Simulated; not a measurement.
# WS₂ with one S vacancy: a line through a two-coordinate scan, part 2 of 3

Aim: follow the energy of WS₂ with one S vacancy (11 atoms in the cell, cell charge +2) along one coordinate, path of S9 from its site (0) to the vacancy (1), 3.100 Å, with the other held at shift of S9 across the path, along [1 2 0] = 0.350 Å.

DFT LDA+D3(BJ), scalar-relativistic, plane waves, PAW. The steps go on from the part before.

## (4) The same system, input altered

Contents of input.yaml:

```yaml
crystal:
  lattice:
    - [3.099543257, -5.3685664014, 0.0]
    - [6.199086514, 0.0, 0.0]
    - [3.099543257, -1.7895221338, 5.708267761]
  atoms:
    - { symbol: W, position: [0.5006136535, 0.0006136535, 0.9981590395] }
    - { symbol: W, position: [0.0006136535, 0.0006136535, 0.9981590395] }
    - { symbol: W, position: [0.5006136535, 0.5006136535, 0.9981590395] }
    - { symbol: W, position: [0.0006136535, 0.5006136535, 0.9981590395] }
    - { symbol: S, position: [0.7428304371, 0.2428304371, 0.2715086887] }
    - { symbol: S, position: [0.2428304371, 0.2428304371, 0.2715086887] }
    - { symbol: S, position: [0.7428304371, 0.7428304371, 0.2715086887] }
    - { symbol: S, position: [0.2428304371, 0.7428304371, 0.2715086887] }
    - { symbol: S, position: [0.3301587527, 0.4904502227, 0.7242322718] }
    - { symbol: S, position: [0.9252559094, 0.9252559094, 0.7242322718] }
    - { symbol: S, position: [0.4252559094, 0.9252559094, 0.7242322718] }
total_charge: 2
basis:
  ecutwfc: 420
kpoints:
  mp_grid: { grid: [6, 6, 6] }
hamiltonian:
  xc: lda
  pseudopotentials: { kind: paw, paw: { folder: soft_1 } }
  dispersion: d3bj
scf:
  occupations: { method: gaussian, width: 0.05 }
  max_iter: 60
output:
  forces: true
  eigenvalues: true
  stress: true
ENCUT: 400
```

The run is started by

```bash
dft run input.yaml --threads 4 --pin off --max-ram 8192MiB --backend cpu --events-out ev --progress --plain --runs-dir out
```

What it wrote:

```text
Error: YAML parse error: error: line 34 column 1: unknown field `ENCUT`, expected one of crystal, accuracy, basis, kpoints, hamiltonian, magnetization, projection, total_charge, correlation, batch, efield, external_charges, scf, relax, neb, saddle, md, ramp, phonons, dielectric, real_time, elastic, magnetic_configurations, gw, evaluate, workflow, output, checkpoint, execution
  --> <input>:34:1
   |
32 |   eigenvalues: true
33 |   stress: true
34 | ENCUT: 400
   | ^ unknown field `ENCUT`, expected one of crystal, accuracy, basis, kpoints, hamiltonian, magnetization, projection, total_charge, correlation, batch, efield, external_charges, scf, relax, neb, saddle, md, ramp, phonons, dielectric, real_time, elastic, magnetic_configurations, gw, evaluate, workflow, output, checkpoint, execution
```

Run time: 0.03 s. Hardware: 4 threads of Intel Xeon Platinum 8259CL at 2.50GHz (Skylake/Cascade Lake), shared host; peak memory 0.031 GiB.

## (5) Why it ended so

The run ended at the input check. It says: «line 34 column 1: unknown field `ENCUT`, expected one of crystal, accuracy, basis, kpoints, hamiltonian, magnetization, ...»

The suspect setting: ENCUT is 400. The input holds a keyword that this program doesn't have at that place; such names come from other codes or other sections.

The cure: delete ENCUT.

## (6) Point (0.000, 0.350 Å)

Contents of input.yaml:

```yaml
crystal:
  lattice:
    - [3.099543257, -5.3685664014, 0.0]
    - [6.199086514, 0.0, 0.0]
    - [3.099543257, -1.7895221338, 5.708267761]
  atoms:
    - { symbol: W, position: [0.5006136535, 0.0006136535, 0.9981590395] }
    - { symbol: W, position: [0.0006136535, 0.0006136535, 0.9981590395] }
    - { symbol: W, position: [0.5006136535, 0.5006136535, 0.9981590395] }
    - { symbol: W, position: [0.0006136535, 0.5006136535, 0.9981590395] }
    - { symbol: S, position: [0.7428304371, 0.2428304371, 0.2715086887] }
    - { symbol: S, position: [0.2428304371, 0.2428304371, 0.2715086887] }
    - { symbol: S, position: [0.7428304371, 0.7428304371, 0.2715086887] }
    - { symbol: S, position: [0.2428304371, 0.7428304371, 0.2715086887] }
    - { symbol: S, position: [0.3926587527, 0.4904502227, 0.7242322718] }
    - { symbol: S, position: [0.9252559094, 0.9252559094, 0.7242322718] }
    - { symbol: S, position: [0.4252559094, 0.9252559094, 0.7242322718] }
total_charge: 2
basis:
  ecutwfc: 420
kpoints:
  mp_grid: { grid: [6, 6, 6] }
hamiltonian:
  xc: lda
  pseudopotentials: { kind: paw, paw: { folder: soft_1 } }
  dispersion: d3bj
scf:
  occupations: { method: gaussian, width: 0.05 }
output:
  forces: true
  stress: true
  eigenvalues: true
  write_density: true
  write_potential: true
  elf: true
  volumetric_format: npy
```

The run is started by

```bash
dft run input.yaml --threads 4 --pin off --max-ram 8192MiB --backend cpu --events-out ev --progress --plain --runs-dir out
```

What it wrote:

```text
Warning: <dir> the record states the generating functional pbe (its physics header spells it `PBE`), which answers neither for hamiltonian.xc's functional nor for the lda family's — results may be inconsistent (PPs are generated against a specific XC)
Warning: <dir> the record states the generating functional pbe (its physics header spells it `PBE`), which answers neither for hamiltonian.xc's functional nor for the lda family's — results may be inconsistent (PPs are generated against a specific XC)
Warning: the engine holds no damping parameters fitted to this dispersion correction and functional, so the run takes those fitted to pbe (hamiltonian.dispersion, under Limitations)
Warning: RAYON_NUM_THREADS=4 ignored (pool sized by the plan → 4); use --threads N
Engine: dft, x86_64-unknown-linux-gnu
Pseudopotentials: kind: paw
Pseudopotential: W, paw, valence charge 14, recommended cutoff 420 eV (normal), <dir>
Pseudopotential: S, paw, valence charge 6, recommended cutoff 420 eV (normal), <dir>
Functional definition: SPW92
  exchange = slater_x
  correlation = pw_c
Crystal: 11 atoms, lattice volume = 189.972 Å³
Basis set: ecut = 420 eV, 3745 PW (Γ)
Bands: 59, of which v1, the nominal top of the filled ones, is band 48 counted from 1 (47 counted from 0)
Symmetry: 2 space group operations
Space group: Cm (ITA 8), of the structure as read, at distance tolerance 5.7e-5 Å
k-points: 68 of 216 (time reversal used)
Non-local potential: W, projectors of the file, l = 0: 3, l = 1: 2, l = 2: 2, l = 3: 1
Non-local potential: S, projectors of the file, l = 0: 2, l = 1: 2, l = 2: 1
PAW form: soft (Blöchl's): semilocal exchange-correlation on the pseudo side does not see the compensation charge
PAW frozen core: W, regenerated for the run's functional, and the local potential with it (the file was generated under x = pbe(κ = 0.804, μ = 0.2195149727645171), c = pbe(β = 0.06672455060314922))
PAW frozen core: S, regenerated for the run's functional, and the local potential with it (the file was generated under x = pbe(κ = 0.804, μ = 0.2195149727645171), c = pbe(β = 0.06672455060314922))
PAW one-centre angular grid: W, 590 points (default); XC on 64 Gauss nodes
PAW one-centre angular grid: S, 110 points (default); XC on 64 Gauss nodes
Initial density: superposition of atomic densities (chi_scale 0.1, normalization cell, long waves kept (reshape's long-wave potential 0.02 eV rms))
Initial wavefunctions: pseudopotential atomic-orbital guess
Functional: x = slater, c = lda
SCF iter   1: F=—  HF=-46652.304284 eV  |F-HF|=—  |Δ(HF+E_count)|=         —  Δρ=7.39e-2  dr2=4.10e1  ethr=3.10e-3  ⟨swp⟩=7.7  Hψ=19392  notcnv=0  defer=1
preconditioner: auto → LDOS  [metal: Δε(μ)=0.016 eV  Ē_g=7.672 eV  σ=0.050 eV  W_gap=0.18  n_scr=52 (ndim 8)  ℏωp=21.6 eV  f_vac=0.014  D(μ)=4.74/eV (n_scr^D=26)  β→1.0]
SCF iter   2: F=—  HF=-46654.525676 eV  |F-HF|=—  |Δ(HF+E_count)|=    2.22e0  Δρ=8.77e-2  dr2=5.14e1  ethr=3.10e-3  ⟨swp⟩=5.5  Hψ=12552  notcnv=0  defer=288
SCF iter   3: F=—  HF=-46645.050288 eV  |F-HF|=—  |Δ(HF+E_count)|=    9.48e0  Δρ=2.14e-2  dr2=2.32e0  ethr=3.10e-3  ⟨swp⟩=4.4  Hψ=10568  notcnv=0  defer=262
SCF iter   4: F=—  HF=-46644.669291 eV  |F-HF|=—  |Δ(HF+E_count)|=   3.81e-1  Δρ=3.88e-3  dr2=3.65e-2  ethr=2.42e-3  ⟨swp⟩=3.4  Hψ=6664  notcnv=0  defer=266
SCF iter   5: F=—  HF=-46644.662774 eV  |F-HF|=—  |Δ(HF+E_count)|=   6.52e-3  Δρ=1.31e-3  dr2=6.76e-3  ethr=3.80e-5  ⟨swp⟩=3.7  Hψ=9854  notcnv=0  defer=260
SCF iter   6: F=—  HF=-46644.661987 eV  |F-HF|=—  |Δ(HF+E_count)|=   7.86e-4  Δρ=5.10e-4  dr2=9.00e-4  ethr=7.04e-6  ⟨swp⟩=2.1  Hψ=5534  notcnv=0  defer=260
SCF iter   7: F=—  HF=-46644.661886 eV  |F-HF|=—  |Δ(HF+E_count)|=   1.02e-4  Δρ=1.62e-4  dr2=9.31e-5  ethr=9.37e-7  ⟨swp⟩=2.0  Hψ=5750  notcnv=0  defer=260
SCF iter   8: F=—  HF=-46644.661895 eV  |F-HF|=—  |Δ(HF+E_count)|=   9.52e-6  Δρ=4.82e-5  dr2=7.30e-6  ethr=9.70e-8  ⟨swp⟩=2.0  Hψ=5750  notcnv=0  defer=260
SCF iter   9: F=—  HF=-46644.661896 eV  |F-HF|=—  |Δ(HF+E_count)|=   5.84e-7  Δρ=1.74e-5  dr2=1.03e-6  ethr=7.61e-9  ⟨swp⟩=2.0  Hψ=5568  notcnv=0  defer=260
SCF iter  10: F=—  HF=-46644.661896 eV  |F-HF|=—  |Δ(HF+E_count)|=   9.86e-8  Δρ=6.02e-6  dr2=1.19e-7  ethr=1.08e-9  ⟨swp⟩=2.3  Hψ=6393  notcnv=0  defer=260
SCF iter  11: F=-46644.661896 eV  HF=-46644.661896 eV  |F-HF|=9.59e-9  |Δ(HF+E_count)|=   1.42e-8  Δρ=2.16e-6  dr2=1.46e-8  ethr=1.04e-10  ⟨swp⟩=20.4  Hψ=34141  notcnv=0
SCF 1 converged in 11 iterations: F = -46644.661896 eV  dr2 = 1.46e-8
SCF converged after 11 iterations
Free energy (F): -46644.661896 eV
Harris-Foulkes:  -46644.661896 eV  (|F-HF|=9.59e-9)
Internal energy: -46644.653150 eV  (E = F + TS)
E sigma→0 (E₀):  -46644.657523 eV
Entropy (-TS):   -0.008746 eV (-0.795 meV/atom)
Fermi energy:    11.432354 eV
--- Per-component energies (eV) ---
  E_band       = -748.586928
  E_kinetic    = 2402.229316
  E_local      = -6038.975399  (includes V_loc(G=0)·N_el)
  E_nonlocal   = 168.913370
  E_hartree    = 2469.692357
  E_xc         = -1661.508070
  E_vxc        = -1481.925255  (∫ρ·V_xc dr)
  E_paw        = -37333.524814  (= ΣΔE_a)
  E_vpaw       = -738.218298  (= ΣTr[D̂ρ^β])
  E_aug_tail   = 0.000592  (compensation charges beyond the density's cutoff)
  E_ewald      = -6648.758444
  E_disp       = -4.927438  (pairwise vdW)
  E_core_change = 2.205381  (= ΣΔE_core)
  E_smearing   = -0.008746  (= −TS)
  E_closure    = 0.000000  (closes the sum)
  E_deformation_potential = 37.378969  (in the stress; not in F)
  Σ components = -46644.661896   (vs F -46644.661896, Δ=0.00e0)
--- Forces (eV/Å), atoms counted from 1 ---
  atom   1  W      0.84734419     0.48921440    -0.76342992
  atom   2  W      1.02215470     0.59014129     0.42085821
  atom   3  W      0.90252558    -0.98300180     0.74031899
  atom   4  W     -0.40004174     1.27311098     0.74031899
  atom   5  S     -0.28547773    -0.16482065    -0.21913400
  atom   6  S      0.41887994     0.24184045    -0.00743783
  atom   7  S     -0.04027970    -0.49049833    -0.01823969
  atom   8  S     -0.44492387     0.21036592    -0.01823969
  atom   9  S     -2.95269081    -1.70473684    -0.85502242
  atom  10  S      0.22556462     0.68609882    -0.00996878
  atom  11  S      0.70696132    -0.14770472    -0.00996878
  max |Σ_I F_I| component: 5.51e-5 eV/Å
--- Stress (GPa, compression-positive) ---
       -1.817188      -1.249199       2.088510
       -1.249199      -0.374738       1.205802
        2.088509       1.205801       0.074726
  P = ⅓ Tr σ = -0.7057 GPa (-7.057 kbar)
--- Band table (eV; the first three rows and the last of 68) ---
  k-point 0: bands = ["-62.4686", "-62.4108", "-62.3975", "-62.3836", "-26.9226", "-26.9104", "-26.8563", "-26.7152", "-26.6521", "-26.6442", "-26.6082", "-26.5882", "-26.5482", "-26.5335", "-26.4567", "-26.4515", "-3.5415", "-1.3565", "-1.0536", "-1.0225", "-0.9602", "-0.9498", "-0.8505", "4.2650", "4.6665", "5.4263", "5.4964", "5.7421", "6.3212", "6.3476", "7.0930", "7.2827", "7.9948", "8.1833", "8.3600", "8.4439", "8.8663", "8.9380", "9.1539", "9.2644", "9.7857", "10.0456", "10.1379", "10.3272", "10.8220", "11.0438", "11.0765", "11.1208", "12.2006", "12.8672", "12.9646", "14.5621", "14.6214", "14.6814", "14.9542", "14.9609", "15.0345", "15.1772", "15.2059"]
  k-point 1: bands = ["-62.4686", "-62.4108", "-62.3975", "-62.3836", "-26.9226", "-26.9104", "-26.8563", "-26.7152", "-26.6521", "-26.6442", "-26.6082", "-26.5882", "-26.5482", "-26.5335", "-26.4567", "-26.4515", "-3.4537", "-1.5236", "-1.1174", "-1.1160", "-0.9196", "-0.8857", "-0.7973", "4.4599", "4.7638", "5.2637", "5.3366", "5.8325", "6.3845", "6.4703", "7.0586", "7.1979", "7.8303", "8.1382", "8.4137", "8.4760", "8.9943", "9.0199", "9.2413", "9.3622", "9.4422", "10.1052", "10.1063", "10.4279", "10.6842", "10.9775", "11.0066", "11.4648", "12.1766", "12.9001", "13.0011", "14.5607", "14.6258", "14.6995", "14.9062", "14.9252", "14.9576", "15.1952", "15.2576"]
  k-point 2: bands = ["-62.4686", "-62.4108", "-62.3975", "-62.3836", "-26.9226", "-26.9104", "-26.8563", "-26.7153", "-26.6521", "-26.6442", "-26.6082", "-26.5882", "-26.5482", "-26.5335", "-26.4567", "-26.4515", "-3.2237", "-1.9113", "-1.2135", "-1.1791", "-0.9331", "-0.7977", "-0.6927", "4.5930", "5.0137", "5.0403", "5.3451", "6.1121", "6.3396", "6.5726", "7.1444", "7.1619", "7.4405", "8.0451", "8.3025", "8.4848", "8.7534", "9.1065", "9.1237", "9.6184", "9.7897", "10.1026", "10.2032", "10.5702", "10.6604", "10.8180", "10.8863", "11.6575", "12.2024", "12.9804", "13.0903", "14.5627", "14.6365", "14.7510", "14.8379", "14.8796", "14.9055", "15.0975", "15.2533"]
  k-point 67: bands = ["-62.4673", "-62.4052", "-62.4034", "-62.3846", "-26.8233", "-26.8029", "-26.7402", "-26.7147", "-26.6916", "-26.6653", "-26.6508", "-26.6152", "-26.5928", "-26.5749", "-26.5321", "-26.4987", "-2.5092", "-2.1317", "-1.6987", "-1.3595", "-1.0108", "-0.8202", "-0.6774", "5.4019", "5.5895", "5.7167", "6.0982", "6.2597", "6.6222", "6.7699", "7.0934", "7.2543", "7.4470", "7.5752", "7.9404", "8.1490", "8.4150", "8.6189", "8.8120", "9.1891", "9.2750", "9.4826", "9.8600", "10.3105", "10.5924", "10.6624", "10.8908", "11.1275", "11.3885", "12.5942", "13.1531", "13.6807", "14.0638", "14.2277", "14.3881", "14.8087", "14.9117", "14.9887", "15.2411"]
```

It took 23 s on 4 threads of Intel Xeon Platinum 8259CL at 2.50GHz (Skylake/Cascade Lake), shared host; peak memory 0.92 GiB.

The maps below are laid out on this run's own conventional cell (a, b, c = 10.737, 6.199, 6.737 Å).

Density in a lattice plane of the grid's cell (edges 10.74 and 6.74 Å, at 0.250 of the third edge), which holds W and S.

Ten even steps from '0' (0.02 e/Å³) to '9' (5.17 e/Å³):
```
000039720000000039720000
000011112210000011112210
000000110110000000110110
000000111100000000111100
000000110000000000110000
000000000000000000000000
011000000000011000000000
111000000001111000000001
011000000012011000000012
210000011112210000011112
000002783100000002783100
000019991000000019991000
```
Columns run along the first of these edges and rows up along the second, over one cell in 24 and 12 even steps from the bottom left corner. Atoms in the plane (fractional): W at (0.25, 1.00), W at (0.75, 1.00), S at (0.01, 0.27), S at (0.51, 0.27), S at (0.82, 0.72), S at (0.32, 0.72).

ELF in the same plane.

Ten even steps from '0' (0.01) to '9' (0.94):
```
343267744554343267744554
211123377685211123377685
012214850483012214850483
011117834850011117834850
000017999500000017999500
146313641000146313641000
999710000005999710000005
548600011159548600011159
047201121485047201121485
774111132586774111132586
543313775355543313775355
345346063112345346063112
```
Columns run along the first of these edges and rows up along the second, over one cell in 24 and 12 even steps from the bottom left corner. Atoms in the plane (fractional): W at (0.25, 1.00), W at (0.75, 1.00), S at (0.01, 0.27), S at (0.51, 0.27), S at (0.82, 0.72), S at (0.32, 0.72).

Both are smooth fields of the valence electrons: close to the nuclei they are not physical.

The highest ELF values outside the cores: 0.95 in the shell around S, 0.8 Å from S; 0.95 beside S, off the lines to its neighbours, 0.8 Å from S; 0.87 on the S–W line, 0.8 Å from S.

[end of part 2 of 3]
